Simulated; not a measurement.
# Na2CO3: one candidate structure, part 3 of 4

Aim: relax Na2CO3 from this start, structure listed in a database for this formula (P6_3/mmc, No. 194), and see where it ends.

DFT PBE, scalar-relativistic, plane waves, PAW. Earlier steps stand in the parts before.

## Step 4: Changed: ecutwfc 51.4 Ry

File input.yaml:

```yaml
crystal:
  lattice:
    - [5.2758179778, 0.0, 0.0]
    - [-2.6379089889, 4.5689923945, 0.0]
    - [0.0, 0.0, 6.3521210462]
  atoms:
    - { symbol: Na, position: [0.3333333333, 0.6666666667, 0.25] }
    - { symbol: Na, position: [0.6666666667, 0.3333333333, 0.75] }
    - { symbol: Na, position: [0.0, 0.0, 0.5] }
    - { symbol: Na, position: [0.0, 0.0, 0.0] }
    - { symbol: C, position: [0.6666666667, 0.3333333333, 0.25] }
    - { symbol: C, position: [0.3333333333, 0.6666666667, 0.75] }
    - { symbol: O, position: [0.8085414631, 0.6170829263, 0.25] }
    - { symbol: O, position: [0.1914585369, 0.3829170737, 0.75] }
    - { symbol: O, position: [0.1914585369, 0.8085414631, 0.75] }
    - { symbol: O, position: [0.3829170737, 0.1914585369, 0.25] }
    - { symbol: O, position: [0.8085414631, 0.1914585369, 0.25] }
    - { symbol: O, position: [0.6170829263, 0.8085414631, 0.75] }
basis:
  ecutwfc: "51.4 Ry"
kpoints:
  mp_grid: { grid: [6, 6, 4] }
hamiltonian:
  xc: pbe
scf:
  occupations: { method: gaussian, width: 0.02 }
output:
  forces: true
  eigenvalues: true
  stress: true
```

Started as:

```sh
dft run input.yaml --threads 1 --pin off --max-ram 2560MiB --backend cpu --events-out ev --progress --plain --runs-dir out
```

Output:

```text
Warning: RAYON_NUM_THREADS=1 ignored (pool sized by the plan → 1); use --threads N
Engine: dft, aarch64-unknown-linux-gnu
Pseudopotentials: kind: paw
Pseudopotential: Na, paw, valence charge 9, recommended cutoff 420 eV (normal), Na.paw
Pseudopotential: C, paw, valence charge 4, recommended cutoff 420 eV (normal), C.paw
Pseudopotential: O, paw, valence charge 6, recommended cutoff 420 eV (normal), O.paw
Functional definition: PBE
  parameter kappa = 0.804
  parameter beta = 0.06672455060314922
  exchange = pbe_x(kappa = kappa, mu = beta*pi^2/3)
  correlation = pbe_c(beta = beta)
Crystal: 12 atoms, lattice volume = 153.119 Å³
Basis set: ecut = 699.3326265218916 eV, 6435 PW (Γ), exchange–correlation on 96×96×120 points (8 copies of the dense FFT grid, shifted against one another)
Bands: 52, of which v1, the nominal top of the filled ones, is band 40 counted from 1 (39 counted from 0)
Symmetry: 24 space group operations
Space group: P63/mmc (ITA 194), of the structure as read, at distance tolerance 5.3e-5 Å
k-points: 21 of 144
Non-local potential: Na, projectors of the file, l = 0: 3, l = 1: 2, l = 2: 1
Non-local potential: C, projectors of the file, l = 0: 2, l = 1: 2, l = 2: 1
Non-local potential: O, projectors of the file, l = 0: 2, l = 1: 2, l = 2: 1
PAW form: soft (Blöchl's): semilocal exchange-correlation on the pseudo side does not see the compensation charge
PAW one-centre angular grid: Na, 110 points (default); XC on 64 Gauss nodes
PAW one-centre angular grid: C, 110 points (default); XC on 64 Gauss nodes
PAW one-centre angular grid: O, 110 points (default); XC on 64 Gauss nodes
Initial density: superposition of atomic densities (neutral atoms: chi_scale 0, normalization atom), corrected by the library's trained network
Initial wavefunctions: pseudopotential atomic-orbital guess
Functional: x = pbe(κ = 0.804, μ = 0.2195149727645171), c = pbe(β = 0.06672455060314922)
SCF iter   1: F=—  HF=-9858.002931 eV  |F-HF|=—  |Δ(HF+E_count)|=         —  Δρ=1.42e-3  dr2=1.16e-3  ethr=1.77e-3  ⟨swp⟩=6.5  Hψ=4483  notcnv=0  defer=5
preconditioner: auto → Resta (q_TF=auto, 2.449 Å⁻¹)  ε∞=2.5  [insulator: Δε(μ)=3.199 eV  Ē_g=20.665 eV  σ=0.020 eV  W_gap=1.00  n_scr=40 (ndim 8)  ℏωp=25.5 eV  f_vac=0.168  D(μ)=0.00/eV (n_scr^D=0)  ε∞_Penn≈2.5]
SCF iter   2: F=—  HF=-9858.002223 eV  |F-HF|=—  |Δ(HF+E_count)|=   7.08e-4  Δρ=7.22e-4  dr2=2.60e-4  ethr=1.45e-6  ⟨swp⟩=2.8  Hψ=2222  notcnv=0  defer=110
SCF iter   3: F=—  HF=-9858.002863 eV  |F-HF|=—  |Δ(HF+E_count)|=   6.40e-4  Δρ=2.34e-4  dr2=5.46e-5  ethr=3.25e-7  ⟨swp⟩=2.0  Hψ=1614  notcnv=0  defer=33
automatic band count: iteration 3 solves 48 bands in place of 52: the levels show a gap, and the empty bands left out lie too high to hold charge; the band table lists the bands solved (type scf.n_extra_bands for more)
SCF iter   4: F=—  HF=-9858.002736 eV  |F-HF|=—  |Δ(HF+E_count)|=   1.27e-4  Δρ=6.44e-5  dr2=5.78e-6  ethr=6.82e-8  ⟨swp⟩=2.0  Hψ=1434  notcnv=0  defer=33
SCF iter   5: F=—  HF=-9858.002736 eV  |F-HF|=—  |Δ(HF+E_count)|=   9.78e-8  Δρ=2.47e-5  dr2=6.28e-7  ethr=7.22e-9  ⟨swp⟩=2.0  Hψ=1509  notcnv=0  defer=33
SCF iter   6: F=-9858.002737 eV  HF=-9858.002737 eV  |F-HF|=1.30e-7  |Δ(HF+E_count)|=   6.95e-7  Δρ=8.70e-6  dr2=4.88e-8  ethr=1.25e-10  ⟨swp⟩=9.3  Hψ=4577  notcnv=0
SCF 1 converged in 6 iterations: F = -9858.002737 eV  dr2 = 4.88e-8
SCF converged after 6 iterations
Free energy (F): -9858.002737 eV
Harris-Foulkes:  -9858.002737 eV  (|F-HF|=1.30e-7)
Internal energy: -9858.002737 eV  (E = F + TS)
E sigma→0 (E₀):  -9858.002737 eV
Fermi energy:    4.933023 eV
--- Per-component energies (eV) ---
  E_band       = -1039.180829
  E_kinetic    = 1720.877180
  E_local      = -7745.781945  (includes V_loc(G=0)·N_el)
  E_nonlocal   = 803.898570
  E_hartree    = 2727.801551
  E_xc         = -695.370074
  E_vxc        = -884.821287  (∫ρ·V_xc dr)
  E_paw        = -2201.373530  (= ΣΔE_a)
  E_vpaw       = -388.958127  (= ΣTr[D̂ρ^β])
  E_aug_tail   = 0.001450  (compensation charges beyond the density's cutoff)
  E_ewald      = -4468.055939
  E_smearing   = -0.000000  (= −TS)
  E_closure    = 0.000000  (closes the sum)
  Σ components = -9858.002737   (vs F -9858.002737, Δ=0.00e0)
--- Forces (eV/Å), atoms counted from 1 ---
  atom   1  Na    -0.00000000    -0.00000000     0.00000000
  atom   2  Na     0.00000000     0.00000000     0.00000000
  atom   3  Na    -0.00000000    -0.00000000     0.00000000
  atom   4  Na    -0.00000000    -0.00000000     0.00000000
  atom   5  C      0.00000000    -0.00000000     0.00000000
  atom   6  C     -0.00000000     0.00000000     0.00000000
  atom   7  O     -0.00000000    -0.00778857     0.00000000
  atom   8  O      0.00000000     0.00778857     0.00000000
  atom   9  O      0.00674510    -0.00389429     0.00000000
  atom  10  O      0.00674510     0.00389429     0.00000000
  atom  11  O     -0.00674510     0.00389429     0.00000000
  atom  12  O     -0.00674510    -0.00389429     0.00000000
  max |Σ_I F_I| component: 1.82e-17 eV/Å
--- Stress (GPa, compression-positive) ---
       -0.021706      -0.000000       0.000000
        0.000000      -0.021706       0.000000
        0.000000       0.000000       0.022194
  P = ⅓ Tr σ = -0.0071 GPa (-0.071 kbar)
--- Band table (eV; the first three rows and the last of 21) ---
  k-point 0: bands = ["-47.4510", "-47.4509", "-46.3264", "-46.3203", "-19.4451", "-19.4405", "-19.3291", "-19.3291", "-19.3273", "-19.3273", "-18.6640", "-18.5010", "-18.2981", "-18.2981", "-18.2551", "-18.2551", "-18.1929", "-18.0730", "-15.2670", "-15.2670", "-15.2360", "-15.2360", "-4.9726", "-4.6872", "-2.9610", "-2.6460", "-2.6460", "-2.6151", "-2.6151", "-2.2582", "1.3251", "1.3251", "1.4790", "1.4790", "1.5657", "1.5657", "1.6412", "1.6412", "3.2435", "3.3397", "6.5264", "7.9979", "8.6953", "10.2003", "10.8740", "12.5409", "12.8106", "13.1299"]
  k-point 1: bands = ["-47.4510", "-47.4509", "-46.3255", "-46.3212", "-19.4457", "-19.4424", "-19.3288", "-19.3288", "-19.3275", "-19.3275", "-18.6423", "-18.5286", "-18.2919", "-18.2919", "-18.2615", "-18.2615", "-18.1702", "-18.0869", "-15.2624", "-15.2624", "-15.2405", "-15.2405", "-4.9370", "-4.7375", "-2.8611", "-2.6426", "-2.6426", "-2.6208", "-2.6208", "-2.3687", "1.2942", "1.2942", "1.4422", "1.4422", "1.5755", "1.5755", "1.7130", "1.7130", "3.2575", "3.3254", "6.8981", "7.9815", "8.6074", "9.5958", "10.9729", "12.8160", "13.1437", "13.1437"]
  k-point 2: bands = ["-47.4509", "-47.4509", "-46.3233", "-46.3233", "-19.4453", "-19.4453", "-19.3282", "-19.3282", "-19.3282", "-19.3282", "-18.5880", "-18.5880", "-18.2767", "-18.2767", "-18.2767", "-18.2767", "-18.1245", "-18.1245", "-15.2514", "-15.2514", "-15.2514", "-15.2514", "-4.8442", "-4.8442", "-2.6329", "-2.6329", "-2.6329", "-2.6329", "-2.6203", "-2.6203", "1.3241", "1.3241", "1.3241", "1.3241", "1.6952", "1.6952", "1.6952", "1.6952", "3.2913", "3.2913", "7.7237", "7.7237", "8.6222", "8.6222", "11.9682", "11.9682", "13.2873", "13.2873"]
  k-point 20: bands = ["-47.4509", "-47.4509", "-46.3233", "-46.3233", "-19.4471", "-19.4471", "-19.3637", "-19.3637", "-19.3352", "-19.3352", "-18.5051", "-18.5051", "-18.2786", "-18.2786", "-18.2687", "-18.2687", "-18.1410", "-18.1410", "-15.3154", "-15.3154", "-15.2621", "-15.2621", "-4.1400", "-4.1400", "-3.0861", "-3.0861", "-2.5789", "-2.5789", "-2.3403", "-2.3403", "0.7775", "0.7775", "1.1315", "1.1315", "1.5016", "1.5016", "1.5164", "1.5164", "2.7492", "2.7492", "8.8163", "8.8163", "9.4503", "9.4503", "10.3003", "10.3003", "11.6743", "11.6743"]
```

It took 18 s on 1 thread of Arm Neoverse V1, shared host; peak memory 0.61 GiB.

| run | ending | energy change | pressure (GPa) | gap (eV) | force (eV/Å) | cycles | time |
| --- | --- | --- | --- | --- | --- | --- | --- |
| step 3 | converged | 0 | 0.0 | 3.19 | 0.00 | - | 1.9 min |
| variant | converged | -4.1 meV/atom | 0.0 | 3.19 | 0.01 | 6 | 18 s |

Changing the cutoff moves the energy by -4.1 meV/atom. More plane waves (699.333 against 420 eV) lower the energy, so the reference carries at least that much basis error.

## Step 5: Second relaxation

File input.yaml:

```yaml
crystal:
  lattice:
    - [5.2758179778, 0.0, 0.0]
    - [-2.6379089889, 4.5689923945, 0.0]
    - [0.0, 0.0, 6.3521210462]
  atoms:
    - { symbol: Na, position: [0.3333333333, 0.6666666667, 0.25] }
    - { symbol: Na, position: [0.6666666667, 0.3333333333, 0.75] }
    - { symbol: Na, position: [0.0, 0.0, 0.5] }
    - { symbol: Na, position: [0.0, 0.0, 0.0] }
    - { symbol: C, position: [0.6666666667, 0.3333333333, 0.25] }
    - { symbol: C, position: [0.3333333333, 0.6666666667, 0.75] }
    - { symbol: O, position: [0.8085414631, 0.6170829263, 0.25] }
    - { symbol: O, position: [0.1914585369, 0.3829170737, 0.75] }
    - { symbol: O, position: [0.1914585369, 0.8085414631, 0.75] }
    - { symbol: O, position: [0.3829170737, 0.1914585369, 0.25] }
    - { symbol: O, position: [0.8085414631, 0.1914585369, 0.25] }
    - { symbol: O, position: [0.6170829263, 0.8085414631, 0.75] }
basis:
  ecutwfc: 420
kpoints:
  mp_grid: { grid: [6, 6, 4] }
hamiltonian:
  xc: pbe
scf:
  occupations: { method: gaussian, width: 0.02 }
output:
  forces: true
  stress: true
  eigenvalues: true
relax:
  adjacent_minimum: "off"
  f_tol: 0.01
  max_steps: 80
  cell: { stress_tol: 0.05 }
```

Started as:

```sh
dft run input.yaml --threads 1 --pin off --max-ram 2560MiB --backend cpu --events-out ev --progress --plain --runs-dir out
```

Output:

```text
Warning: RAYON_NUM_THREADS=1 ignored (pool sized by the plan → 1); use --threads N
[... 10 set-up lines as earlier in the session ...]
Crystal: 12 atoms, lattice volume = 153.119 Å³
Basis set: ecut = 420 eV, 3015 PW (Γ), exchange–correlation on 72×72×90 points (8 copies of the dense FFT grid, shifted against one another)
Bands: 52, of which v1, the nominal top of the filled ones, is band 40 counted from 1 (39 counted from 0)
[... 2 set-up lines as earlier in the session ...]
k-points: 21 of 144
[... 10 set-up lines as earlier in the session ...]
SCF iter   1: F=—  HF=-9857.952330 eV  |F-HF|=—  |Δ(HF+E_count)|=         —  Δρ=1.16e-3  dr2=9.63e-4  ethr=1.77e-3  ⟨swp⟩=6.4  Hψ=4427  notcnv=0  defer=7
preconditioner: auto → Resta (q_TF=auto, 2.449 Å⁻¹)  ε∞=2.5  [insulator: Δε(μ)=3.197 eV  Ē_g=20.665 eV  σ=0.020 eV  W_gap=1.00  n_scr=40 (ndim 8)  ℏωp=25.5 eV  f_vac=0.168  D(μ)=0.00/eV (n_scr^D=0)  ε∞_Penn≈2.5]
SCF iter   2: F=—  HF=-9857.952255 eV  |F-HF|=—  |Δ(HF+E_count)|=   7.48e-5  Δρ=6.10e-4  dr2=2.45e-4  ethr=1.20e-6  ⟨swp⟩=2.6  Hψ=2237  notcnv=0  defer=126
SCF iter   3: F=—  HF=-9857.953126 eV  |F-HF|=—  |Δ(HF+E_count)|=   8.71e-4  Δρ=1.83e-4  dr2=4.69e-5  ethr=3.06e-7  ⟨swp⟩=2.0  Hψ=1643  notcnv=0  defer=126
SCF iter   4: F=—  HF=-9857.953163 eV  |F-HF|=—  |Δ(HF+E_count)|=   3.70e-5  Δρ=5.93e-5  dr2=4.43e-6  ethr=5.87e-8  ⟨swp⟩=2.0  Hψ=1418  notcnv=0  defer=126
SCF iter   5: F=—  HF=-9857.953164 eV  |F-HF|=—  |Δ(HF+E_count)|=   2.83e-7  Δρ=2.61e-5  dr2=6.65e-7  ethr=5.54e-9  ⟨swp⟩=2.0  Hψ=1664  notcnv=0  defer=126
SCF iter   6: F=-9857.953165 eV  HF=-9857.953165 eV  |F-HF|=1.45e-7  |Δ(HF+E_count)|=   8.93e-7  Δρ=7.81e-6  dr2=4.62e-8  ethr=1.25e-10  ⟨swp⟩=9.0  Hψ=5516  notcnv=0
SCF 1 converged in 6 iterations: F = -9857.953165 eV  dr2 = 4.62e-8
relax step   1: F+E_penalty+E_count = -9857.95316478 eV  Δ(F+E_penalty+E_count) = +0.000e0 eV  max|allowed force component| = 1.252e-3 eV/Å  Δτ_max = 0.0000 Å  P = +0.005 GPa  Ω = 153.119 Å³  (6 SCF iters, dr2 threshold 1.00e-7 eV, accepted)
[... 1 set-up line as earlier in the session ...]
Initial wavefunctions: pseudopotential atomic-orbital guess (no wavefunctions were taken with the density)
iter 1 solved again at ethr=1.90e-8 eV; its pass at ethr=3.10e-3 eV (dr2=1.52e-5 eV) is discarded
SCF iter   1: F=—  HF=-9857.953145 eV  |F-HF|=—  |Δ(HF+E_count)|=         —  Δρ=8.34e-6  dr2=5.13e-8  ethr=1.90e-8  ⟨swp⟩=3.9  Hψ=7859  notcnv=0
preconditioner: auto → Resta (q_TF=auto, 2.449 Å⁻¹)  ε∞=2.5  [insulator: Δε(μ)=3.187 eV  Ē_g=20.666 eV  σ=0.020 eV  W_gap=1.00  n_scr=40 (ndim 8)  ℏωp=25.5 eV  f_vac=0.171  D(μ)=0.00/eV (n_scr^D=0)  ε∞_Penn≈2.5]
SCF iter   2: F=—  HF=-9857.953165 eV  |F-HF|=—  |Δ(HF+E_count)|=   1.98e-5  Δρ=4.54e-6  dr2=1.98e-8  ethr=6.41e-11  ⟨swp⟩=2.8  Hψ=2034  notcnv=0
SCF iter   3: F=—  HF=-9857.953165 eV  |F-HF|=—  |Δ(HF+E_count)|=   3.79e-8  Δρ=2.02e-6  dr2=5.82e-9  ethr=2.47e-11  ⟨swp⟩=2.0  Hψ=1458  notcnv=0
SCF iter   4: F=—  HF=-9857.953165 eV  |F-HF|=—  |Δ(HF+E_count)|=   6.26e-9  Δρ=5.66e-7  dr2=1.91e-10  ethr=7.28e-12  ⟨swp⟩=2.0  Hψ=1558  notcnv=0
SCF iter   5: F=-9857.953165 eV  HF=-9857.953165 eV  |F-HF|=1.11e-10  |Δ(HF+E_count)|=  3.02e-10  Δρ=2.43e-7  dr2=3.08e-11  ethr=1.00e-12  ⟨swp⟩=5.1  Hψ=3564  notcnv=0
SCF 2 converged in 5 iterations: F = -9857.953165 eV  dr2 = 3.08e-11
relax step   2: F+E_penalty+E_count = -9857.95316479 eV  Δ(F+E_penalty+E_count) = -8.555e-9 eV  max|allowed force component| = 1.261e-3 eV/Å  Δτ_max = 0.0000 Å  P = +0.005 GPa  Ω = 153.119 Å³  stress off target by 2.33e-2 GPa  SCF on the basis re-selected at this cell (its energy is not comparable with the rows above)  (5 SCF iters)
basis re-selected at this cell: Δ(F+E_penalty+E_count) = -8.555e-9 eV, ΔP = +0.000 GPa vs the last step (what re-selecting the basis moved, of the pressure what is left beyond the Pulay correction that the steps carried, after the strain that the cell walked since its last selection, with what the two solves' SCF thresholds leave and, on support functions, any second-order correction that the steps lacked; it is no measure of the basis error at this ecutwfc). This SCF's stress stands 2.33e-2 GPa from its target on what of the cell is left free (relax.cell.stress_tol is 5.00e-2 GPa) and its largest allowed force component is 1.26e-3 eV/Å (relax.f_tol is 1.00e-2 eV/Å): within both
SCF converged after 5 iterations
Free energy (F): -9857.953165 eV
Harris-Foulkes:  -9857.953165 eV  (|F-HF|=1.11e-10)
Internal energy: -9857.953165 eV  (E = F + TS)
E sigma→0 (E₀):  -9857.953165 eV
Fermi energy:    4.933601 eV
--- Per-component energies (eV) ---
  E_band       = -1039.162094
  E_kinetic    = 1721.531883
  E_local      = -7745.802277  (includes V_loc(G=0)·N_el)
  E_nonlocal   = 803.278278
  E_hartree    = 2727.797464
  E_xc         = -695.551540
  E_vxc        = -885.055347  (∫ρ·V_xc dr)
  E_paw        = -2201.165983  (= ΣΔE_a)
  E_vpaw       = -388.724591  (= ΣTr[D̂ρ^β])
  E_aug_tail   = 0.014949  (compensation charges beyond the density's cutoff)
  E_ewald      = -4468.055939
  E_smearing   = -0.000000  (= −TS)
  E_closure    = -0.000000  (closes the sum)
  Σ components = -9857.953165   (vs F -9857.953165, Δ=0.00e0)
--- Forces (eV/Å), atoms counted from 1 ---
  atom   1  Na     0.00000000    -0.00000000     0.00000000
  atom   2  Na     0.00000000     0.00000000     0.00000000
  atom   3  Na     0.00000000     0.00000000     0.00000000
  atom   4  Na     0.00000000     0.00000000    -0.00000000
  atom   5  C      0.00000000    -0.00000000     0.00000000
  atom   6  C     -0.00000000     0.00000000     0.00000000
  atom   7  O      0.00000000    -0.00126100     0.00000000
  atom   8  O      0.00000000     0.00126100     0.00000000
  atom   9  O      0.00109205    -0.00063050     0.00000000
  atom  10  O      0.00109205     0.00063050     0.00000000
  atom  11  O     -0.00109205     0.00063050     0.00000000
  atom  12  O     -0.00109205    -0.00063050     0.00000000
  max |Σ_I F_I| component: 1.02e-17 eV/Å
--- Stress (GPa, compression-positive) ---
       -0.004264       0.000000       0.000000
        0.000000      -0.004264       0.000000
        0.000000       0.000000       0.023279
  P = ⅓ Tr σ = 0.0049 GPa (0.049 kbar)
--- Band table (eV; the first three rows and the last of 21) ---
  k-point 0: bands = ["-47.4496", "-47.4495", "-46.3248", "-46.3186", "-19.4433", "-19.4387", "-19.3273", "-19.3273", "-19.3254", "-19.3254", "-18.6647", "-18.5034", "-18.2962", "-18.2962", "-18.2533", "-18.2533", "-18.1908", "-18.0727", "-15.2692", "-15.2692", "-15.2381", "-15.2381", "-4.9739", "-4.6885", "-2.9615", "-2.6469", "-2.6469", "-2.6160", "-2.6160", "-2.2584", "1.3245", "1.3245", "1.4788", "1.4788", "1.5653", "1.5653", "1.6412", "1.6412", "3.2438", "3.3402", "6.5270", "7.9983", "8.6957", "10.2010", "10.8755", "12.5408", "12.8113", "13.1298", "13.1298", "13.3672", "13.3672", "13.3955"]
  k-point 1: bands = ["-47.4496", "-47.4495", "-46.3239", "-46.3195", "-19.4439", "-19.4406", "-19.3270", "-19.3270", "-19.3257", "-19.3257", "-18.6431", "-18.5305", "-18.2900", "-18.2900", "-18.2596", "-18.2596", "-18.1686", "-18.0865", "-15.2646", "-15.2646", "-15.2426", "-15.2426", "-4.9383", "-4.7386", "-2.8615", "-2.6434", "-2.6434", "-2.6217", "-2.6217", "-2.3685", "1.2942", "1.2942", "1.4420", "1.4420", "1.5753", "1.5753", "1.7126", "1.7126", "3.2579", "3.3260", "6.8987", "7.9823", "8.6078", "9.5966", "10.9744", "12.8167", "13.1443", "13.1443", "13.1536", "13.3803", "13.3803", "13.5121"]
  k-point 2: bands = ["-47.4495", "-47.4495", "-46.3217", "-46.3217", "-19.4435", "-19.4435", "-19.3263", "-19.3263", "-19.3263", "-19.3263", "-18.5892", "-18.5892", "-18.2749", "-18.2749", "-18.2749", "-18.2749", "-18.1237", "-18.1237", "-15.2535", "-15.2535", "-15.2535", "-15.2535", "-4.8453", "-4.8453", "-2.6334", "-2.6334", "-2.6334", "-2.6334", "-2.6206", "-2.6206", "1.3243", "1.3243", "1.3243", "1.3243", "1.6953", "1.6953", "1.6953", "1.6953", "3.2923", "3.2923", "7.7245", "7.7245", "8.6232", "8.6232", "11.9694", "11.9694", "13.2887", "13.2887", "13.2887", "13.2887", "13.5077", "13.5077"]
  k-point 20: bands = ["-47.4495", "-47.4495", "-46.3217", "-46.3217", "-19.4453", "-19.4453", "-19.3621", "-19.3621", "-19.3334", "-19.3334", "-18.5059", "-18.5059", "-18.2768", "-18.2768", "-18.2667", "-18.2667", "-18.1405", "-18.1405", "-15.3175", "-15.3175", "-15.2642", "-15.2642", "-4.1411", "-4.1411", "-3.0870", "-3.0870", "-2.5792", "-2.5792", "-2.3411", "-2.3411", "0.7775", "0.7775", "1.1315", "1.1315", "1.5017", "1.5017", "1.5167", "1.5167", "2.7498", "2.7498", "8.8170", "8.8170", "9.4518", "9.4518", "10.3013", "10.3013", "11.6741", "11.6741", "14.4779", "14.4779", "14.9386", "14.9386"]
--- Relaxed structure (1 steps of the walk, 1 accepted, 1 SCFs on fresh bases) ---
  F+E_penalty+E_count = -9857.95316479 eV   max|allowed force component| = 1.261e-3 eV/Å   (the final SCF, on the basis selected at the relaxed cell)
  cell:  # Å, volume = 153.1190 Å³
    - [5.275817977789928, 0.0, 0.0]
    - [-2.637908988894964, 4.568992394508723, 0.0]
    - [0.0, 0.0, 6.3521210462]
  atoms:
    - { symbol: Na, position: [0.33333333333333337, 0.6666666666666667, 0.24999999999999997] }
    - { symbol: Na, position: [0.6666666666666666, 0.33333333333333337, 0.7499999999999999] }
    - { symbol: Na, position: [0.0, 0.0, 0.49999999999999994] }
    - { symbol: Na, position: [0.0, 0.0, 0.0] }
    - { symbol: C, position: [0.6666666666666666, 0.33333333333333337, 0.24999999999999997] }
    - { symbol: C, position: [0.33333333333333337, 0.6666666666666667, 0.7499999999999999] }
    - { symbol: O, position: [0.8085414631333332, 0.6170829262666667, 0.24999999999999997] }
    - { symbol: O, position: [0.19145853686666667, 0.38291707373333334, 0.7499999999999999] }
    - { symbol: O, position: [0.19145853686666675, 0.8085414631333334, 0.7499999999999999] }
    - { symbol: O, position: [0.38291707373333334, 0.19145853686666667, 0.24999999999999997] }
    - { symbol: O, position: [0.8085414631333332, 0.19145853686666667, 0.24999999999999997] }
    - { symbol: O, position: [0.6170829262666666, 0.8085414631333334, 0.7499999999999999] }
```

Run time: 24 s. Hardware: 1 thread of Arm Neoverse V1, shared host; peak memory 0.44 GiB.

Relaxation path:

```
step  E - E(step 1) (eV/cell)  largest force component (eV/Å)  pressure (GPa)  volume (Å³)
   1                   0.0000                          0.0013            0.00       153.12
   2                   0.0000                          0.0013            0.00       153.12
```

Step 1 is the start. Step 2 repeats the geometry before it on a plane-wave basis chosen anew for that cell, so its energy need not be comparable with the rows above.

|  | before | after | change |
| --- | --- | --- | --- |
| a (Å) | 5.276 | 5.276 | 0.0 % |
| b (Å) | 5.276 | 5.276 | 0.0 % |
| c (Å) | 6.352 | 6.352 | 0.0 % |
| volume (Å³/atom) | 12.76 | 12.76 | 0.0 % |
| shortest distance (Å) | 1.296 | 1.296 | 0.0 % |
| space group (0.01 Å) | P6_3/mmc | P6_3/mmc | same |

Forces and stress were held to the start's 24 operations: a distortion of lower symmetry was not tested.

[end of part 3 of 4]
